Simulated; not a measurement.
# ZrSiRu: structure and electronic properties, part 4 of 4

The task, for ZrSiRu: relax cell and atoms and see whether it has a gap, which orbitals make up the states near it and how charge is shared.

DFT r2SCAN, scalar-relativistic, plane waves, PAW. The steps go on from the part before.

### 7 Electronic structure at the relaxed geometry

Input file input.yaml:

```yaml
crystal:
  lattice:
    - [6.6754266148, 0.0, 0.0]
    - [-3.3377133074, 5.7810890295, 0.0]
    - [0.0, 0.0, 3.7013158274]
  atoms:
    - { symbol: Zr, position: [0.5854380003, 0.0, 0.5] }
    - { symbol: Zr, position: [0.4145619997, 0.4145619997, 0.5] }
    - { symbol: Zr, position: [0.0, 0.5854380003, 0.5] }
    - { symbol: Si, position: [0.0, 0.0, 0.5] }
    - { symbol: Si, position: [0.3333333333, 0.6666666667, 0.0] }
    - { symbol: Si, position: [0.6666666667, 0.3333333333, 0.0] }
    - { symbol: Ru, position: [0.2442292022, 0.0, 0.0] }
    - { symbol: Ru, position: [0.7557707978, 0.7557707978, 0.0] }
    - { symbol: Ru, position: [0.0, 0.2442292022, 0.0] }
basis:
  ecutwfc: 500
kpoints:
  mp_grid: { grid: [6, 6, 10] }
  band_path:
    path:
      - [[0.0, 0.0, 0.0], [0.5, 0.0, 0.0], [0.33333333, 0.33333333, 0.0], [0.0, 0.0, 0.0], [0.0, 0.0, 0.5], [0.5, 0.0, 0.5], [0.33333333, 0.33333333, 0.5], [0.0, 0.0, 0.5]]
      - [[0.5, 0.0, 0.5], [0.5, 0.0, 0.0]]
      - [[0.33333333, 0.33333333, 0.5], [0.33333333, 0.33333333, 0.0]]
    npoints: 14
hamiltonian:
  xc: r2scan
scf:
  occupations: { method: gaussian, width: 0.1 }
  n_extra_bands: 22
output:
  forces: true
  stress: true
  eigenvalues: true
  populations: true
  dos: { projected: true, de: 0.02, nscf_kmesh: { grid: [9, 9, 15] } }
  bader: true
```

On the command line:

```bash
dft run input.yaml --threads 2 --pin off --max-ram 5120MiB --backend cpu --events-out ev --progress --plain --runs-dir out
```

Standard output:

```text
Warning: RAYON_NUM_THREADS=2 ignored (pool sized by the plan → 2); use --threads N
scf.n_extra_bands = 22 over 48 filled bands (N_el = 96.0): the run solves 70 bands
Engine: dft, x86_64-unknown-linux-gnu
Pseudopotentials: kind: paw
Pseudopotential: Zr, paw, valence charge 12, recommended cutoff 500 eV (meta_gga), Zr.paw
Pseudopotential: Si, paw, valence charge 4, recommended cutoff 500 eV (meta_gga), Si.paw
Pseudopotential: Ru, paw, valence charge 16, recommended cutoff 500 eV (meta_gga), Ru.paw
Functional definition: r2SCAN
  parameter k0 = 0.174
  parameter k1 = 0.065
  parameter a1 = 4.9479
  exchange = r2scan_x(k0 = k0, k1 = k1, a1 = a1)
  correlation = r2scan_c
Crystal: 9 atoms, lattice volume = 142.838 Å³
Basis set: ecut = 500 eV, 3589 PW (Γ), exchange–correlation on 200×200×108 points (64 copies of the dense FFT grid, shifted against one another)
Bands: 70, of which v1, the nominal top of the filled ones, is band 48 counted from 1 (47 counted from 0)
Symmetry: 12 space group operations
Space group: P-62m (ITA 189), of the structure as read, at distance tolerance 5.2e-5 Å
k-points: 42 of 360 (time reversal used)
Non-local potential: Zr, projectors of the file, l = 0: 3, l = 1: 2, l = 2: 2, l = 3: 2
Non-local potential: Si, projectors of the file, l = 0: 2, l = 1: 2, l = 2: 2
Non-local potential: Ru, projectors of the file, l = 0: 3, l = 1: 2, l = 2: 2, l = 3: 1
PAW form: soft (Blöchl's): semilocal exchange-correlation on the pseudo side does not see the compensation charge
PAW frozen core: Zr, regenerated for the run's functional (the file was generated under x = pbe(κ = 0.804, μ = 0.2195149727645171), c = pbe(β = 0.06672455060314922))
PAW frozen core: Si, regenerated for the run's functional (the file was generated under x = pbe(κ = 0.804, μ = 0.2195149727645171), c = pbe(β = 0.06672455060314922))
PAW frozen core: Ru, regenerated for the run's functional (the file was generated under x = pbe(κ = 0.804, μ = 0.2195149727645171), c = pbe(β = 0.06672455060314922))
PAW one-centre angular grid: Zr, 590 points (default); XC on 160 Gauss nodes
PAW one-centre angular grid: Si, 302 points (default); XC on 160 Gauss nodes
PAW one-centre angular grid: Ru, 590 points (default); XC on 160 Gauss nodes
Initial density: superposition of atomic densities (neutral atoms: chi_scale 0, normalization atom), corrected by the library's trained network
Initial wavefunctions: pseudopotential atomic-orbital guess
Functional: x = r2scan, c = r2scan; τ floored in thin density (d = 2e-4 eV/Å³)
SCF iter   1: F=—  HF=-32183.259546 eV  |F-HF|=—  |Δ(HF+E_count)|=         —  Δρ=1.30e-2  dr2=5.32e-1  dr2_τ=9.23e-2  ethr=1.77e-3  ⟨swp⟩=5.0  Hψ=10769  notcnv=0  defer=154
preconditioner: auto → Kerker (q_TF=auto, 2.553 Å⁻¹)  [metal: Δε(μ)=0.055 eV  Ē_g=7.876 eV  σ=0.100 eV  W_gap=0.29  n_scr=44 (ndim 8)  ℏωp=21.5 eV  f_vac=0.000  D(μ)=4.00/eV (n_scr^D=32)]
SCF iter   2: F=—  HF=-32183.329539 eV  |F-HF|=—  |Δ(HF+E_count)|=   7.00e-2  Δρ=6.88e-3  dr2=5.04e-2  dr2_τ=1.98e-2  ethr=5.54e-4  ⟨swp⟩=2.0  Hψ=3718  notcnv=0  defer=579
SCF iter   3: F=—  HF=-32183.329128 eV  |F-HF|=—  |Δ(HF+E_count)|=   4.12e-4  Δρ=3.28e-3  dr2=2.57e-2  dr2_τ=8.61e-4  ethr=5.25e-5  ⟨swp⟩=2.3  Hψ=3624  notcnv=0  defer=579
SCF iter   4: F=—  HF=-32183.326390 eV  |F-HF|=—  |Δ(HF+E_count)|=   2.74e-3  Δρ=8.66e-4  dr2=9.69e-4  dr2_τ=8.09e-5  ethr=2.68e-5  ⟨swp⟩=2.5  Hψ=3588  notcnv=0  defer=579
SCF iter   5: F=—  HF=-32183.326484 eV  |F-HF|=—  |Δ(HF+E_count)|=   9.45e-5  Δρ=3.93e-4  dr2=5.64e-4  dr2_τ=2.90e-5  ethr=1.01e-6  ⟨swp⟩=2.0  Hψ=3389  notcnv=0  defer=579
SCF iter   6: F=—  HF=-32183.326454 eV  |F-HF|=—  |Δ(HF+E_count)|=   3.07e-5  Δρ=1.18e-4  dr2=5.23e-5  dr2_τ=2.58e-7  ethr=5.88e-7  ⟨swp⟩=1.3  Hψ=2380  notcnv=0  defer=579
SCF iter   7: F=—  HF=-32183.326514 eV  |F-HF|=—  |Δ(HF+E_count)|=   6.01e-5  Δρ=2.53e-5  dr2=2.13e-6  dr2_τ=1.98e-8  ethr=5.45e-8  ⟨swp⟩=2.0  Hψ=3007  notcnv=0  defer=579
SCF iter   8: F=-32183.326514 eV  HF=-32183.326514 eV  |F-HF|=6.93e-8  |Δ(HF+E_count)|=   1.28e-7  Δρ=5.84e-6  dr2=1.00e-7  dr2_τ=3.09e-9  ethr=1.04e-10  ⟨swp⟩=9.8  Hψ=15794  notcnv=0
SCF 1 converged in 8 iterations: F = -32183.326514 eV  dr2 = 1.00e-7
NSCF: frozen V_eff on 129 k-points
NSCF: frozen V_eff on 96 k-points
SCF converged after 8 iterations
Free energy (F): -32183.326514 eV
Harris-Foulkes:  -32183.326514 eV  (|F-HF|=6.93e-8)
Internal energy: -32183.298659 eV  (E = F + TS)
E sigma→0 (E₀):  -32183.312586 eV
Entropy (-TS):   -0.027855 eV (-3.095 meV/atom)
Fermi energy:    16.645036 eV
--- Per-component energies (eV) ---
  E_band       = -620.912361
  E_kinetic    = 2675.994846
  E_local      = -7209.260511  (includes V_loc(G=0)·N_el)
  E_nonlocal   = 1338.513034
  E_hartree    = 2502.746783
  E_xc         = -1183.026255
  E_vxc        = -1596.500167  (∫ρ·V_xc dr)
  E_paw        = -20908.236171  (= ΣΔE_a)
  E_vpaw       = -935.639447  (= ΣTr[D̂ρ^β])
  E_aug_tail   = 0.000298  (compensation charges beyond the density's cutoff)
  E_vtau       = 100.505786  (kinetic-family band-sum trace: ∫τ·v_τ [+ j·A + Jᵃ·Aᵃ] dr)
  E_ewald      = -9398.374292
  E_core_change = -1.656391  (= ΣΔE_core)
  E_smearing   = -0.027855  (= −TS)
  E_closure    = -0.000000  (closes the sum)
  Σ components = -32183.326514   (vs F -32183.326514, Δ=0.00e0)
--- Forces (eV/Å), atoms counted from 1 ---
  atom   1  Zr    -0.00050593     0.00000000     0.00000000
  atom   2  Zr     0.00025297     0.00043815     0.00000000
  atom   3  Zr     0.00025297    -0.00043815     0.00000000
  atom   4  Si    -0.00000000     0.00000000     0.00000000
  atom   5  Si    -0.00000000     0.00000000     0.00000000
  atom   6  Si    -0.00000000    -0.00000000     0.00000000
  atom   7  Ru     0.00077955     0.00000000     0.00000000
  atom   8  Ru    -0.00038978    -0.00067511     0.00000000
  atom   9  Ru    -0.00038978     0.00067511     0.00000000
  max |Σ_I F_I| component: 2.17e-16 eV/Å
--- Stress (GPa, compression-positive) ---
        0.029634       0.000000       0.000000
        0.000000       0.029634       0.000000
        0.000000       0.000000       0.015651
  P = ⅓ Tr σ = 0.0250 GPa (0.250 kbar)
--- Band table (eV; the first three rows and the last of 42) ---
  k-point 0: bands = ["-57.9775", "-57.9505", "-57.9505", "-33.9276", "-33.8993", "-33.8993", "-27.4680", "-27.2955", "-27.2955", "-27.1709", "-27.1709", "-27.1380", "-27.1249", "-27.0903", "-27.0903", "-11.4989", "-11.3694", "-11.3694", "-11.2672", "-11.2374", "-11.2267", "-11.2267", "-11.1472", "-11.1472", "5.8645", "7.5889", "8.5845", "11.4294", "11.4294", "11.8078", "11.8743", "11.8743", "12.4502", "13.1615", "13.1879", "13.1879", "13.9389", "13.9389", "14.0162", "14.1783", "14.1783", "14.6925", "14.6925", "15.0863", "15.0863", "16.5055", "16.8202", "17.0084", "17.0084", "17.2111", "17.3217", "17.8791", "17.8791", "18.5568", "18.5568", "19.2561", "19.3542", "19.6896", "19.6896", "20.0998", "20.6713", "20.6713", "22.1948", "22.2404", "23.0394", "23.0394", "23.3713", "24.7099", "24.7099", "25.6618"]
  k-point 1: bands = ["-57.9774", "-57.9504", "-57.9504", "-33.9269", "-33.8983", "-33.8983", "-27.4678", "-27.2957", "-27.2957", "-27.1707", "-27.1707", "-27.1378", "-27.1268", "-27.0924", "-27.0924", "-11.4961", "-11.3670", "-11.3670", "-11.2854", "-11.2410", "-11.2410", "-11.2366", "-11.1459", "-11.1459", "5.9909", "7.6458", "8.5291", "11.5315", "11.5315", "11.7751", "11.9749", "11.9749", "12.4260", "13.1844", "13.2280", "13.2280", "13.7212", "13.7212", "13.9684", "14.0323", "14.0323", "14.6608", "14.6608", "15.3355", "15.3355", "15.9014", "16.8580", "17.1561", "17.1561", "17.3028", "17.4352", "17.8731", "17.8731", "18.5512", "18.5512", "19.1007", "19.4791", "19.4791", "19.7035", "20.2823", "20.7920", "20.7920", "21.1853", "23.2901", "23.2901", "23.3588", "23.4671", "24.6946", "24.6946", "26.1196"]
  k-point 2: bands = ["-57.9772", "-57.9502", "-57.9502", "-33.9249", "-33.8957", "-33.8957", "-27.4670", "-27.2963", "-27.2963", "-27.1702", "-27.1702", "-27.1373", "-27.1317", "-27.0980", "-27.0980", "-11.4887", "-11.3610", "-11.3610", "-11.3325", "-11.2782", "-11.2782", "-11.2345", "-11.1425", "-11.1425", "6.3503", "7.7971", "8.3877", "11.6894", "11.7930", "11.7930", "12.1960", "12.1960", "12.2945", "13.1677", "13.1677", "13.2455", "13.5998", "13.5998", "13.7649", "13.7649", "13.8265", "14.6976", "14.6976", "15.2486", "15.5541", "15.5541", "16.3693", "17.4717", "17.6200", "17.6200", "17.6303", "17.7139", "17.7139", "18.5338", "18.5338", "18.6644", "19.1303", "19.1303", "20.4371", "20.6932", "20.8666", "21.1086", "21.1086", "23.2687", "23.3421", "23.3421", "24.6541", "24.9575", "24.9575", "25.7670"]
  k-point 41: bands = ["-57.9765", "-57.9498", "-57.9498", "-33.9041", "-33.9041", "-33.8896", "-27.4643", "-27.2966", "-27.2966", "-27.1710", "-27.1710", "-27.1489", "-27.1346", "-27.1104", "-27.1104", "-11.4098", "-11.4098", "-11.3819", "-11.3732", "-11.3732", "-11.3054", "-11.2147", "-11.2147", "-11.1780", "7.6902", "8.1772", "8.1772", "10.4130", "11.5467", "11.5467", "12.6511", "12.7461", "12.7461", "13.1250", "13.1250", "13.3107", "14.0090", "14.2439", "14.2439", "14.4131", "14.5475", "14.5475", "14.7145", "14.8709", "14.8709", "15.4159", "15.4159", "15.7244", "16.0949", "16.0949", "17.3631", "18.8114", "19.2490", "19.3638", "19.3638", "19.3743", "19.3743", "20.3486", "20.3486", "20.5603", "21.6947", "22.1629", "22.1629", "22.7924", "22.7924", "23.0073", "24.3353", "24.5298", "24.5298", "24.7660"]
--- Löwdin populations: 9 sites ---
  site symbol       q [e]
     0     Zr     11.5407
     1     Zr     11.5407
     2     Zr     11.5407
     3     Si      4.1182
     4     Si      4.3427
     5     Si      4.3427
     6     Ru     15.9659
     7     Ru     15.9659
     8     Ru     15.9659
  spilling = 0.007046 (of n_electrons = 96.000000)
--- Bader charges: 9 sites ---
  site symbol  charge [e]  shift [e]
     0     Zr      1.6421     0.0001
     1     Zr      1.6421     0.0001
     2     Zr      1.6421     0.0001
     3     Si      0.0514     0.0051
     4     Si     -1.0694     0.0017
     5     Si     -1.0694     0.0017
     6     Ru     -0.9462     0.0007
     7     Ru     -0.9462     0.0007
     8     Ru     -0.9462     0.0007
  estimated error of the sums over rays = 1.0e-3 e
```

Wall time 2.3 min (2 threads of Intel Xeon Platinum 8488C (Sapphire Rapids), shared host); peak memory 1.4 GiB.

Per atom:

| atom | Löwdin electrons | Bader charge (e) | Bader volume (Å³) |
| --- | --- | --- | --- |
| Zr1 | 11.54 | +1.64 | 13.1 |
| Zr2 | 11.54 | +1.64 | 13.1 |
| Zr3 | 11.54 | +1.64 | 13.1 |
| Si4 | 4.12 | +0.05 | 12.4 |
| Si5 | 4.34 | -1.07 | 17.6 |
| Si6 | 4.34 | -1.07 | 17.6 |
| Ru7 | 15.97 | -0.95 | 18.6 |
| Ru8 | 15.97 | -0.95 | 18.6 |
| Ru9 | 15.97 | -0.95 | 18.6 |

The Löwdin counts miss 0.68 of the 96 electrons, which the atomic orbitals do not span, so they are no charges.

From bands.tsv, the levels nearest the Fermi level at the path's corners, in eV from the Fermi level:

| point | band 46 | band 47 | band 48 | band 49 | band 50 | band 51 | band 52 | band 53 |
| --- | --- | --- | --- | --- | --- | --- | --- | --- |
| Γ | -0.14 | 0.17 | 0.36 | 0.36 | 0.57 | 0.68 | 1.23 | 1.23 |
| M | -1.00 | -0.82 | -0.14 | 0.15 | 0.68 | 0.76 | 1.33 | 1.49 |
| K | -0.42 | -0.42 | -0.24 | -0.24 | 0.36 | 0.81 | 1.30 | 1.30 |
| Γ | -0.14 | 0.17 | 0.36 | 0.36 | 0.57 | 0.68 | 1.23 | 1.23 |
| A | -1.03 | -0.88 | -0.88 | -0.38 | -0.38 | 0.82 | 1.58 | 1.58 |
| L | -1.26 | -1.14 | -1.04 | -0.58 | -0.52 | 0.80 | 1.83 | 2.35 |
| H | -1.23 | -1.23 | -0.92 | -0.55 | -0.55 | 0.72 | 2.17 | 2.60 |
| A | -1.03 | -0.88 | -0.88 | -0.38 | -0.38 | 0.82 | 1.58 | 1.58 |
| L | -1.26 | -1.14 | -1.04 | -0.58 | -0.52 | 0.80 | 1.83 | 2.35 |
| M | -1.00 | -0.82 | -0.14 | 0.15 | 0.68 | 0.76 | 1.33 | 1.49 |
| H | -1.23 | -1.23 | -0.92 | -0.55 | -0.55 | 0.72 | 2.17 | 2.60 |
| K | -0.42 | -0.42 | -0.24 | -0.24 | 0.36 | 0.81 | 1.30 | 1.30 |

Counts of states by energy window (eV from the Fermi level), total and by projection:

```
from  to  total  Zr 4d  Si 3p  Ru 4d
  -8  -7   0.00   0.00   0.00   0.00
  -7  -6   0.31   0.04   0.12   0.08
  -6  -5   4.37   0.65   1.56   1.28
  -5  -4   6.02   0.84   1.74   2.84
  -4  -3   8.45   1.43   2.26   4.31
  -3  -2   9.52   2.35   1.12   5.35
  -2  -1   9.62   2.15   1.16   5.69
  -1   0   3.61   0.92   0.45   1.97
   0   1   5.92   2.57   0.55   2.39
   1   2   5.74   3.40   0.31   1.68
   2   3   5.92   3.78   0.45   1.31
   3   4   5.39   3.62   0.74   0.50
   4   5   3.63   2.03   0.62   0.33
   5   6   5.75   1.94   1.46   0.55
```

A further 54 or so states lie below the table's range.

### 8 Changing settings: mp_grid.shift [0.5, 0.5, 0.5], scf.algorithm direct_min

Input file input.yaml:

```yaml
crystal:
  lattice:
    - [6.6754266148, 0.0, 0.0]
    - [-3.3377133074, 5.7810890295, 0.0]
    - [0.0, 0.0, 3.7013158274]
  atoms:
    - { symbol: Zr, position: [0.5854380003, 0.0, 0.5] }
    - { symbol: Zr, position: [0.4145619997, 0.4145619997, 0.5] }
    - { symbol: Zr, position: [0.0, 0.5854380003, 0.5] }
    - { symbol: Si, position: [0.0, 0.0, 0.5] }
    - { symbol: Si, position: [0.3333333333, 0.6666666667, 0.0] }
    - { symbol: Si, position: [0.6666666667, 0.3333333333, 0.0] }
    - { symbol: Ru, position: [0.2442292022, 0.0, 0.0] }
    - { symbol: Ru, position: [0.7557707978, 0.7557707978, 0.0] }
    - { symbol: Ru, position: [0.0, 0.2442292022, 0.0] }
basis:
  ecutwfc: 500
kpoints:
  mp_grid: { grid: [6, 6, 10], shift: [0.5, 0.5, 0.5] }
hamiltonian:
  xc: r2scan
scf:
  occupations: { method: gaussian, width: 0.1 }
  algorithm: direct_min
output:
  forces: true
  eigenvalues: true
  stress: true
```

On the command line:

```bash
dft run input.yaml --threads 2 --pin off --max-ram 5120MiB --backend cpu --events-out ev --progress --plain --runs-dir out
```

Standard output, cut to the lines that bear on the results:

```text
Warning: crystal.symmetry: narrowed to the stabiliser of the k-point mesh — unitary ops 12 → 4; excluded 8 operations that carry a point of the 6×6×10 mesh (shift [0.5, 0.5, 0.5]) off the mesh (the run samples exactly the mesh kpoints.mp_grid names, as under crystal.symmetry.detect: [...]
Warning: RAYON_NUM_THREADS=2 ignored (pool sized by the plan → 2); use --threads N
[...]
[... 3 set-up lines as earlier in the session ...]
[...]
  atom   2  Zr     0.02179619     0.03775210     0.00000000
  atom   3  Zr     0.02184369    -0.03572307     0.00000000
  atom   4  Si    -0.00085076    -0.00147355     0.00000000
  atom   5  Si     0.00014927    -0.00069289     0.00000000
  atom   6  Si    -0.00067469    -0.00021717     0.00000000
  atom   7  Ru    -0.06543045    -0.00207248     0.00000000
  atom   8  Ru     0.03411122     0.05908236     0.00000000
[...]
--- Stress (GPa, compression-positive) ---
        0.196111       0.007416       0.000000
        0.007416       0.204674       0.000000
        0.000000       0.000000      -0.716982
  P = ⅓ Tr σ = -0.1054 GPa (-1.054 kbar)
--- Band table (eV; the first three rows and the last of 60) ---
[...]
```

Wall time 2.2 min (2 threads of Intel Xeon Platinum 8488C (Sapphire Rapids), shared host); peak memory 1.7 GiB.

| run | ending | energy change | pressure (GPa) | gap (eV) | force (eV/Å) | cycles | time |
| --- | --- | --- | --- | --- | --- | --- | --- |
| step 7 | converged | 0 | 0.0 | 0.00 | 0.00 | 8 | 2.3 min |
| variant | converged | -3.5 meV/atom | -0.1 | 0.00 | 0.07 | 8 | 2.2 min |

Changing the k-point mesh and solver moves the energy by -3.5 meV/atom, and the largest force goes from 0.00 to 0.07 eV/Å. Sampling errors of the energy have no fixed sign. Of the settings changed, the mesh is the one that moves energies this far.

### 9 Outcome

The summary covers parts 1 to 4. Changes of volume or cell count from the first structure of part 1.

```
                                                                                 quantity                                                                       value
                                                                             relaxed cell  a = 6.675 Å, b = 6.675 Å, c = 3.701 Å, α = 90.00°, β = 90.00°, γ = 120.00°
                                                                     space group (0.01 Å)                                                             P-62m (No. 189)
                                                                                   volume                                                               15.87 Å³/atom
                  formation energy (elements from runs with the same settings, not shown)                                                               -0.99 eV/atom
                                                                                      gap                                                                none (metal)
                                                                states at the Fermi level                                                        3.88 per eV per cell
                                                                            Bader charges                                     Zr +1.64, Si -1.07 to +0.05, Ru -0.95 e
       step 5, run with hubbard.sites [{species: Ru, l: d, u_eff: 40.0}] (against step 4)                                               converged; not a sound result
step 8, run with mp_grid.shift [0.5, 0.5, 0.5], scf.algorithm direct_min (against step 7)                -3.5 meV/atom; the largest force goes from 0.00 to 0.07 eV/Å
```

**Reading.** Relaxation raised the volume by 0.6 %. It comes out metallic. Of the projected weight within 0.25 eV of the Fermi level, the largest part is Ru 4d (43 %) and Zr 4d (38 %). Bader charges reach 1.6 e, so charge transfer in this metal is strong.
